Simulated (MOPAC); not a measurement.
# C6H7N (1-cyclopentenecarbonitrile): PM6

Aim: the adiabatic ionisation energy of C6H7N (1-cyclopentenecarbonitrile) at PM6, from 2 runs. 

The results are computed with MOPAC 23.2.5.

6 further runs of the same task are left out: 6 set aside as unsound or not needed.

**Experimental background.**

CRC Handbook of Chemistry and Physics quotes, for the gas at 298.15 K: heat of formation 37.4 kcal/mol.

The results are compared with them further down.

## (1) Starting point

C6H7N: 14 atoms, total charge 0, spin state singlet. SMILES: `N#CC1=CCCC1`. All atoms were displaced at random from a relaxed shape. The run starts from this shape.

Bond lengths: N1–C2 1.148 Å, C2–C3 1.431 Å, C3–C4 1.309 Å, C4–C5 1.480 Å, C5–C6 1.522 Å, C3–C7 1.516 Å, C6–C7 1.548 Å, C4–H8 1.082 Å, C5–H9 1.087 Å, C5–H10 1.104 Å, C6–H11 1.101 Å, C6–H12 1.090 Å, C7–H13 1.096 Å, C7–H14 1.077 Å. Some angles: N1–C2–C3 177.4°, C2–C3–C4 127.1°, C2–C3–C7 119.4°, C4–C3–C7 113.5°, C3–C4–C5 111.6°, C4–C5–C6 106.0°, C5–C6–C7 106.4°, C3–C7–C6 102.6°, C3–C4–H8 124.9°, C5–C4–H8 123.5°.

## (2) A geometry optimisation at PM6

File c6h7n.mop:

```
PM6 EF CYCLES=300 PRECISE DISP GRADIENTS SINGLET GNORM=0.02 AUX(PRECISION=6) THREADS=1


N     -2.691086 +1    -1.171456 +1     2.099016 +1
C     -1.807697 +1    -0.842024 +1     1.443554 +1
C     -0.738121 +1    -0.456410 +1     0.574699 +1
C      0.093995 +1    -1.249026 +1    -0.052426 +1
C      1.092364 +1    -0.482838 +1    -0.831005 +1
C      0.752274 +1     0.984782 +1    -0.617685 +1
C     -0.454082 +1     1.016274 +1     0.351624 +1
H      0.072647 +1    -2.330241 +1    -0.007563 +1
H      1.038189 +1    -0.750230 +1    -1.882992 +1
H      2.107137 +1    -0.751950 +1    -0.488292 +1
H      0.484162 +1     1.463745 +1    -1.571901 +1
H      1.595435 +1     1.529956 +1    -0.192782 +1
H     -1.331116 +1     1.506595 +1    -0.086068 +1
H     -0.233143 +1     1.504442 +1     1.285397 +1
```

Command:

```
$ mopac c6h7n.mop
```

c6h7n.out:

```text
MOPAC v23.2.5
PM6 CALCULATION RESULTS

 *  PM6        - The PM6 Hamiltonian to be used
 *  SINGLET    - SPIN STATE DEFINED AS A SINGLET
 *  PRECISE    - TIGHTER CRITERIA TO BE USED
 *  EF         - USE EF ROUTINE FOR MINIMUM SEARCH
 *  THREADS=1  - MULTI-THREADING NOT USED
 *  CYCLES=    - DO A MAXIMUM OF 300 STEPS
 *  GNORM      - EXIT WHEN GRADIENT NORM DROPS BELOW 0.020
 *  AUX        - OUTPUT AUXILIARY INFORMATION
 *  GRADIENTS  - ALL GRADIENTS TO BE PRINTED
 *  DISP       - PRINT DISPERSION AND HYDROGEN BOND ENERGIES
PM6 EF CYCLES=300 PRECISE DISP GRADIENTS SINGLET GNORM=0.02 AUX(PRECISION=6) THREADS=1

   ATOM   CHEMICAL          X               Y               Z
  NUMBER   SYMBOL      (ANGSTROMS)     (ANGSTROMS)     (ANGSTROMS)

     1       N         -2.69108600  *  -1.17145600  *   2.09901600  *
     2       C         -1.80769700  *  -0.84202400  *   1.44355400  *
     3       C         -0.73812100  *  -0.45641000  *   0.57469900  *
     4       C          0.09399500  *  -1.24902600  *  -0.05242600  *
     5       C          1.09236400  *  -0.48283800  *  -0.83100500  *
     6       C          0.75227400  *   0.98478200  *  -0.61768500  *
     7       C         -0.45408200  *   1.01627400  *   0.35162400  *
     8       H          0.07264700  *  -2.33024100  *  -0.00756300  *
     9       H          1.03818900  *  -0.75023000  *  -1.88299200  *
    10       H          2.10713700  *  -0.75195000  *  -0.48829200  *
    11       H          0.48416200  *   1.46374500  *  -1.57190100  *
    12       H          1.59543500  *   1.52995600  *  -0.19278200  *
    13       H         -1.33111600  *   1.50659500  *  -0.08606800  *
    14       H         -0.23314300  *   1.50444200  *   1.28539700  *

          CARTESIAN COORDINATES

    NO.       ATOM           X           Y           Z

     1         N         -2.6911     -1.1715      2.0990
     2         C         -1.8077     -0.8420      1.4436
     3         C         -0.7381     -0.4564      0.5747
     4         C          0.0940     -1.2490     -0.0524
     5         C          1.0924     -0.4828     -0.8310
     6         C          0.7523      0.9848     -0.6177
     7         C         -0.4541      1.0163      0.3516
     8         H          0.0726     -2.3302     -0.0076
     9         H          1.0382     -0.7502     -1.8830
    10         H          2.1071     -0.7520     -0.4883
    11         H          0.4842      1.4637     -1.5719
    12         H          1.5954      1.5300     -0.1928
    13         H         -1.3311      1.5066     -0.0861
    14         H         -0.2331      1.5044      1.2854

           Empirical Formula: C6 H7 N  =    14 atoms

      MOLECULAR POINT GROUP   :   Cs

 SINGLET STATE CALCULATION

      RHF CALCULATION, NO. OF DOUBLY OCCUPIED LEVELS = 18

          Geometry optimization using EF

          DIAGONAL MATRIX USED AS START HESSIAN

 CYCLE:     1 TIME:   0.004 TIME LEFT:  2.00D  GRAD.:   255.276 HEAT:  38.61615
 CYCLE:     2 TIME:   0.012 TIME LEFT:  2.00D  GRAD.:    89.335 HEAT:  37.12639
 CYCLE:     3 TIME:   0.004 TIME LEFT:  2.00D  GRAD.:    50.168 HEAT:  35.53430
 CYCLE:     4 TIME:   0.008 TIME LEFT:  2.00D  GRAD.:    29.158 HEAT:  34.98581
 CYCLE:     5 TIME:   0.012 TIME LEFT:  2.00D  GRAD.:    37.398 HEAT:  34.95067
 CYCLE:     6 TIME:   0.004 TIME LEFT:  2.00D  GRAD.:    11.768 HEAT:  34.80609
 CYCLE:     7 TIME:   0.004 TIME LEFT:  2.00D  GRAD.:    16.940 HEAT:  34.76463
 CYCLE:     8 TIME:   0.004 TIME LEFT:  2.00D  GRAD.:     7.026 HEAT:  34.67018
 CYCLE:     9 TIME:   0.008 TIME LEFT:  2.00D  GRAD.:     8.360 HEAT:  34.64691
 CYCLE:    10 TIME:   0.004 TIME LEFT:  2.00D  GRAD.:     4.320 HEAT:  34.62264
 CYCLE:    11 TIME:   0.008 TIME LEFT:  2.00D  GRAD.:     4.000 HEAT:  34.61986
 CYCLE:    12 TIME:   0.004 TIME LEFT:  2.00D  GRAD.:     2.462 HEAT:  34.61420
 CYCLE:    13 TIME:   0.004 TIME LEFT:  2.00D  GRAD.:     5.818 HEAT:  34.62153
 CYCLE:    14 TIME:   0.004 TIME LEFT:  2.00D  GRAD.:     1.833 HEAT:  34.60998
 CYCLE:    15 TIME:   0.004 TIME LEFT:  2.00D  GRAD.:     1.604 HEAT:  34.60837
 CYCLE:    16 TIME:   0.004 TIME LEFT:  2.00D  GRAD.:     1.226 HEAT:  34.60630
 CYCLE:    17 TIME:   0.004 TIME LEFT:  2.00D  GRAD.:     2.139 HEAT:  34.60400
 CYCLE:    18 TIME:   0.000 TIME LEFT:  2.00D  GRAD.:     0.966 HEAT:  34.60196
 CYCLE:    19 TIME:   0.004 TIME LEFT:  2.00D  GRAD.:     0.915 HEAT:  34.60095
 CYCLE:    20 TIME:   0.004 TIME LEFT:  2.00D  GRAD.:     0.921 HEAT:  34.60005
 CYCLE:    21 TIME:   0.004 TIME LEFT:  2.00D  GRAD.:     0.568 HEAT:  34.59949
 CYCLE:    22 TIME:   0.004 TIME LEFT:  2.00D  GRAD.:     0.482 HEAT:  34.59905
 CYCLE:    23 TIME:   0.004 TIME LEFT:  2.00D  GRAD.:     0.483 HEAT:  34.59843
 CYCLE:    24 TIME:   0.004 TIME LEFT:  2.00D  GRAD.:     0.439 HEAT:  34.59821
 CYCLE:    25 TIME:   0.004 TIME LEFT:  2.00D  GRAD.:     0.236 HEAT:  34.59808
 CYCLE:    26 TIME:   0.004 TIME LEFT:  2.00D  GRAD.:     0.268 HEAT:  34.59796
 CYCLE:    27 TIME:   0.004 TIME LEFT:  2.00D  GRAD.:     0.268 HEAT:  34.59785
 CYCLE:    28 TIME:   0.004 TIME LEFT:  2.00D  GRAD.:     0.191 HEAT:  34.59777
 CYCLE:    29 TIME:   0.004 TIME LEFT:  2.00D  GRAD.:     0.138 HEAT:  34.59772
 CYCLE:    30 TIME:   0.004 TIME LEFT:  2.00D  GRAD.:     0.177 HEAT:  34.59767
 CYCLE:    31 TIME:   0.004 TIME LEFT:  2.00D  GRAD.:     0.200 HEAT:  34.59761
 CYCLE:    32 TIME:   0.004 TIME LEFT:  2.00D  GRAD.:     0.191 HEAT:  34.59750
 CYCLE:    33 TIME:   0.000 TIME LEFT:  2.00D  GRAD.:     0.267 HEAT:  34.59739
 CYCLE:    34 TIME:   0.004 TIME LEFT:  2.00D  GRAD.:     0.282 HEAT:  34.59728
 CYCLE:    35 TIME:   0.008 TIME LEFT:  2.00D  GRAD.:     0.394 HEAT:  34.59697
 CYCLE:    36 TIME:   0.004 TIME LEFT:  2.00D  GRAD.:     0.344 HEAT:  34.59681
 CYCLE:    37 TIME:   0.004 TIME LEFT:  2.00D  GRAD.:     0.419 HEAT:  34.59640
 CYCLE:    38 TIME:   0.004 TIME LEFT:  2.00D  GRAD.:     0.279 HEAT:  34.59626
 CYCLE:    39 TIME:   0.004 TIME LEFT:  2.00D  GRAD.:     0.203 HEAT:  34.59614
 CYCLE:    40 TIME:   0.004 TIME LEFT:  2.00D  GRAD.:     0.132 HEAT:  34.59604
 CYCLE:    41 TIME:   0.004 TIME LEFT:  2.00D  GRAD.:     0.106 HEAT:  34.59599
 CYCLE:    42 TIME:   0.000 TIME LEFT:  2.00D  GRAD.:     0.083 HEAT:  34.59598
 CYCLE:    43 TIME:   0.004 TIME LEFT:  2.00D  GRAD.:     0.082 HEAT:  34.59596
 CYCLE:    44 TIME:   0.004 TIME LEFT:  2.00D  GRAD.:     0.056 HEAT:  34.59595
 CYCLE:    45 TIME:   0.004 TIME LEFT:  2.00D  GRAD.:     0.054 HEAT:  34.59594
 CYCLE:    46 TIME:   0.004 TIME LEFT:  2.00D  GRAD.:     0.091 HEAT:  34.59592
 CYCLE:    47 TIME:   0.004 TIME LEFT:  2.00D  GRAD.:     0.089 HEAT:  34.59590
 CYCLE:    48 TIME:   0.004 TIME LEFT:  2.00D  GRAD.:     0.094 HEAT:  34.59588
 CYCLE:    49 TIME:   0.004 TIME LEFT:  2.00D  GRAD.:     0.076 HEAT:  34.59587
 CYCLE:    50 TIME:   0.004 TIME LEFT:  2.00D  GRAD.:     0.056 HEAT:  34.59585
 CYCLE:    51 TIME:   0.004 TIME LEFT:  2.00D  GRAD.:     0.044 HEAT:  34.59584
 CYCLE:    52 TIME:   0.000 TIME LEFT:  2.00D  GRAD.:     0.039 HEAT:  34.59583
 CYCLE:    53 TIME:   0.004 TIME LEFT:  2.00D  GRAD.:     0.030 HEAT:  34.59583
 CYCLE:    54 TIME:   0.004 TIME LEFT:  2.00D  GRAD.:     0.026 HEAT:  34.59583
 CYCLE:    55 TIME:   0.004 TIME LEFT:  2.00D  GRAD.:     0.016 HEAT:  34.59582

     GRADIENT =  0.01572 IS LESS THAN CUTOFF =  0.02000

 -------------------------------------------------------------------------------
 PM6 EF CYCLES=300 PRECISE DISP GRADIENTS SINGLET GNORM=0.02 AUX(PRECISION=6) THREADS=1

     GEOMETRY OPTIMISED USING EIGENVECTOR FOLLOWING (EF).
     SCF FIELD WAS ACHIEVED

                              PM6 CALCULATION

          FINAL HEAT OF FORMATION =         34.59582 KCAL/MOL =     144.74892 KJ/MOL

          TOTAL ENERGY            =     -23258.13070 KCAL/MOL = ELECTRONIC ENERGY + CORE-CORE REPULSION
          ENERGY OF ATOMS         =      23292.72652 KCAL/MOL
                              SUM =         34.59582 KCAL/MOL
          DISPERSION ENERGY       =          0.00000 KCAL/MOL
                              SUM =         34.59582 KCAL/MOL = FINAL HEAT OF FORMATION

          TOTAL ENERGY            =      -1008.56800 EV
          ELECTRONIC ENERGY       =      -4270.72050 EV
          CORE-CORE REPULSION     =       3262.15250 EV
          COSMO AREA              =        140.01 SQUARE ANGSTROMS
          COSMO VOLUME            =        129.30 CUBIC ANGSTROMS

          GRADIENT NORM           =          0.01572          =       0.00420 PER ATOM
          IONIZATION POTENTIAL    =         10.056554 EV
          HOMO LUMO ENERGIES (EV) =        -10.057 -0.059
          NO. OF FILLED LEVELS    =         18
          MOLECULAR WEIGHT        =         93.1280         POINT GROUP:  Cs

          MOLECULAR DIMENSIONS (Angstroms)

            Atom       Atom       Distance
            H    12    N     1     5.57692
            H     8    H    13     4.05546
            H    14    H     9     2.79054

          SCF CALCULATIONS        =         63

          WALL-CLOCK TIME         =      0.246 SECONDS
          COMPUTATION TIME        =      0.246 SECONDS

       FINAL  POINT  AND  DERIVATIVES

   PARAMETER     ATOM    TYPE            VALUE        GRADIENT
      1          1  N    CARTESIAN X    -2.705092     -0.004633  KCAL/ANGSTROM
      2          1  N    CARTESIAN Y    -1.157131     -0.003396  KCAL/ANGSTROM
      3          1  N    CARTESIAN Z     2.129422      0.000992  KCAL/ANGSTROM
      4          2  C    CARTESIAN X    -1.828200     -0.001372  KCAL/ANGSTROM
      5          2  C    CARTESIAN Y    -0.847988      0.003485  KCAL/ANGSTROM
      6          2  C    CARTESIAN Z     1.440781     -0.000867  KCAL/ANGSTROM
      7          3  C    CARTESIAN X    -0.752079      0.003048  KCAL/ANGSTROM
      8          3  C    CARTESIAN Y    -0.458329      0.000316  KCAL/ANGSTROM
      9          3  C    CARTESIAN Z     0.595290     -0.000229  KCAL/ANGSTROM
     10          4  C    CARTESIAN X     0.100988     -0.000088  KCAL/ANGSTROM
     11          4  C    CARTESIAN Y    -1.273619      0.001159  KCAL/ANGSTROM
     12          4  C    CARTESIAN Z    -0.052306      0.000476  KCAL/ANGSTROM
     13          5  C    CARTESIAN X     1.108655     -0.000975  KCAL/ANGSTROM
     14          5  C    CARTESIAN Y    -0.493441     -0.000404  KCAL/ANGSTROM
     15          5  C    CARTESIAN Z    -0.852853      0.000251  KCAL/ANGSTROM
     16          6  C    CARTESIAN X     0.755826      0.000388  KCAL/ANGSTROM
     17          6  C    CARTESIAN Y     0.996461     -0.000464  KCAL/ANGSTROM
     18          6  C    CARTESIAN Z    -0.608951     -0.001025  KCAL/ANGSTROM
     19          7  C    CARTESIAN X    -0.465812      0.005561  KCAL/ANGSTROM
     20          7  C    CARTESIAN Y     1.006317      0.001137  KCAL/ANGSTROM
     21          7  C    CARTESIAN Z     0.342759      0.002155  KCAL/ANGSTROM
     22          8  H    CARTESIAN X     0.115761      0.004754  KCAL/ANGSTROM
     23          8  H    CARTESIAN Y    -2.352180     -0.000839  KCAL/ANGSTROM
     24          8  H    CARTESIAN Z    -0.041747      0.001462  KCAL/ANGSTROM
     25          9  H    CARTESIAN X     1.052942      0.002271  KCAL/ANGSTROM
     26          9  H    CARTESIAN Y    -0.753774     -0.000708  KCAL/ANGSTROM
     27          9  H    CARTESIAN Z    -1.925699     -0.001607  KCAL/ANGSTROM
     28         10  H    CARTESIAN X     2.139935     -0.007014  KCAL/ANGSTROM
     29         10  H    CARTESIAN Y    -0.724973     -0.002741  KCAL/ANGSTROM
     30         10  H    CARTESIAN Z    -0.529257     -0.001229  KCAL/ANGSTROM
     31         11  H    CARTESIAN X     0.520892     -0.001537  KCAL/ANGSTROM
     32         11  H    CARTESIAN Y     1.506352      0.002579  KCAL/ANGSTROM
     33         11  H    CARTESIAN Z    -1.557145     -0.000404  KCAL/ANGSTROM
     34         12  H    CARTESIAN X     1.607249     -0.001185  KCAL/ANGSTROM
     35         12  H    CARTESIAN Y     1.535466      0.002023  KCAL/ANGSTROM
     36         12  H    CARTESIAN Z    -0.163104     -0.001910  KCAL/ANGSTROM
     37         13  H    CARTESIAN X    -1.336635      0.004440  KCAL/ANGSTROM
     38         13  H    CARTESIAN Y     1.511379     -0.001482  KCAL/ANGSTROM
     39         13  H    CARTESIAN Z    -0.112045      0.001169  KCAL/ANGSTROM
     40         14  H    CARTESIAN X    -0.247807     -0.003658  KCAL/ANGSTROM
     41         14  H    CARTESIAN Y     1.539415     -0.000665  KCAL/ANGSTROM
     42         14  H    CARTESIAN Z     1.285399      0.000764  KCAL/ANGSTROM

   ATOM   CHEMICAL          X               Y               Z
  NUMBER   SYMBOL      (ANGSTROMS)     (ANGSTROMS)     (ANGSTROMS)

     1       N         -2.70509236  *  -1.15713130  *   2.12942192  *
     2       C         -1.82820019  *  -0.84798819  *   1.44078096  *
     3       C         -0.75207887  *  -0.45832900  *   0.59528998  *
     4       C          0.10098832  *  -1.27361853  *  -0.05230564  *
     5       C          1.10865524  *  -0.49344144  *  -0.85285304  *
     6       C          0.75582640  *   0.99646088  *  -0.60895116  *
     7       C         -0.46581190  *   1.00631729  *   0.34275862  *
     8       H          0.11576128  *  -2.35218012  *  -0.04174725  *
     9       H          1.05294207  *  -0.75377438  *  -1.92569925  *
    10       H          2.13993518  *  -0.72497268  *  -0.52925705  *
    11       H          0.52089178  *   1.50635226  *  -1.55714532  *
    12       H          1.60724855  *   1.53546571  *  -0.16310417  *
    13       H         -1.33663532  *   1.51137881  *  -0.11204544  *
    14       H         -0.24780727  *   1.53941462  *   1.28539937  *

                             CARTESIAN COORDINATES

   1    N       -2.705092359    -1.157131300     2.129421923
   2    C       -1.828200188    -0.847988192     1.440780958
   3    C       -0.752078874    -0.458328998     0.595289981
   4    C        0.100988315    -1.273618526    -0.052305644
   5    C        1.108655243    -0.493441437    -0.852853039
   6    C        0.755826399     0.996460875    -0.608951156
   7    C       -0.465811902     1.006317289     0.342758624
   8    H        0.115761278    -2.352180124    -0.041747248
   9    H        1.052942071    -0.753774383    -1.925699254
  10    H        2.139935182    -0.724972679    -0.529257050
  11    H        0.520891781     1.506352261    -1.557145319
  12    H        1.607248554     1.535465711    -0.163104172
  13    H       -1.336635316     1.511378806    -0.112045442
  14    H       -0.247807269     1.539414620     1.285399373

           Empirical Formula: C6 H7 N  =    14 atoms

      MOLECULAR POINT GROUP   :   Cs

                  EIGENVALUES
 -31.51823 -30.37674 -25.93180 -25.43251 -20.93704 -20.43840 -18.04497 -16.72013
 -14.72401 -14.34279 -14.32091 -13.88035 -13.03078 -12.80975 -12.68204 -12.38615
 -12.38250 -10.05655  -0.05922   1.22486   1.97581   2.87110   3.29712   3.57899
   4.06537   4.37687   4.85894   5.06124   5.28195   5.51642   5.71312   5.73852
   5.79813   5.96785   5.97761

              NET ATOMIC CHARGES AND DIPOLE CONTRIBUTIONS

  ATOM NO.   TYPE          CHARGE      No. of ELECS.   s-Pop       p-Pop
    1          N          -0.205239        5.2052     1.81042     3.39481
    2          C           0.073486        3.9265     1.12493     2.80158
    3          C          -0.032805        4.0328     1.07581     2.95699
    4          C          -0.094506        4.0945     1.12320     2.97131
    5          C          -0.271859        4.2719     1.08930     3.18256
    6          C          -0.242864        4.2429     1.09118     3.15169
    7          C          -0.251019        4.2510     1.08943     3.16159
    8          H           0.154155        0.8458     0.84584
    9          H           0.150008        0.8500     0.84999
   10          H           0.150009        0.8500     0.84999
   11          H           0.135492        0.8645     0.86451
   12          H           0.135489        0.8645     0.86451
   13          H           0.149824        0.8502     0.85018
   14          H           0.149830        0.8502     0.85017
 DIPOLE           X         Y         Z       TOTAL
 POINT-CHG.     2.957     1.128    -2.325     3.927
 HYBRID         0.313     0.068    -0.245     0.404
 SUM            3.271     1.196    -2.570     4.328

          ATOMIC ORBITAL ELECTRON POPULATIONS

     Atom    s        px        py        pz
    1  N   1.81042   1.16182   1.09659   1.13640
    2  C   1.12493   0.94039   0.92553   0.93566
    3  C   1.07581   0.96474   0.98743   1.00482
    4  C   1.12320   0.96286   1.05237   0.95608
    5  C   1.08930   1.07900   0.99613   1.10743
    6  C   1.09118   1.05085   1.00975   1.09109
    7  C   1.08943   1.06588   0.99524   1.10047
    8  H   0.84584
    9  H   0.84999
   10  H   0.84999
   11  H   0.86451
   12  H   0.86451
   13  H   0.85018
   14  H   0.85017

 *                    *
 * JOB ENDED NORMALLY *
 *                    *

 TOTAL JOB TIME:             0.25 SECONDS

 == MOPAC DONE ==
```

Wall time 0.26 s (1 thread of Arm Neoverse N1, shared host).

The path in brief:

| step | energy from the first frame kept (eV) | largest force (eV/Å) |
| --- | --- | --- |
| 0 | 0.0000 | 8.0795 |
| 3 | -0.1574 | 0.9081 |
| 6 | -0.1670 | 0.5025 |
| 9 | -0.1732 | 0.0853 |
| 12 | -0.1732 | 0.1401 |
| 15 | -0.1739 | 0.0263 |
| 18 | -0.1741 | 0.0166 |
| 21 | -0.1742 | 0.0086 |
| 24 | -0.1742 | 0.0042 |
| 27 | -0.1743 | 0.0034 |
| 30 | -0.1743 | 0.0038 |
| 33 | -0.1743 | 0.0051 |
| 36 | -0.1743 | 0.0088 |
| 39 | -0.1743 | 0.0029 |
| 42 | -0.1743 | 0.0017 |
| 45 | -0.1743 | 0.0018 |
| 48 | -0.1743 | 0.0018 |
| 51 | -0.1743 | 0.0006 |
| 54 | -0.1743 | 0.0003 |

After the run. Bond lengths: N1–C2 1.157 Å, C2–C3 1.423 Å, C3–C4 1.346 Å, C4–C5 1.505 Å, C5–C6 1.550 Å, C3–C7 1.514 Å, C6–C7 1.549 Å, C4–H8 1.079 Å, C5–H9 1.105 Å, C5–H10 1.105 Å, C6–H11 1.102 Å, C6–H12 1.102 Å, C7–H13 1.105 Å, C7–H14 1.105 Å. Some angles: N1–C2–C3 179.6°, C2–C3–C4 126.8°, C2–C3–C7 120.5°, C4–C3–C7 112.7°, C3–C4–C5 111.5°, C4–C5–C6 105.2°, C5–C6–C7 106.4°, C3–C7–C6 104.2°, C3–C4–H8 127.6°, C5–C4–H8 121.0°.

[end of part 1 of 2]
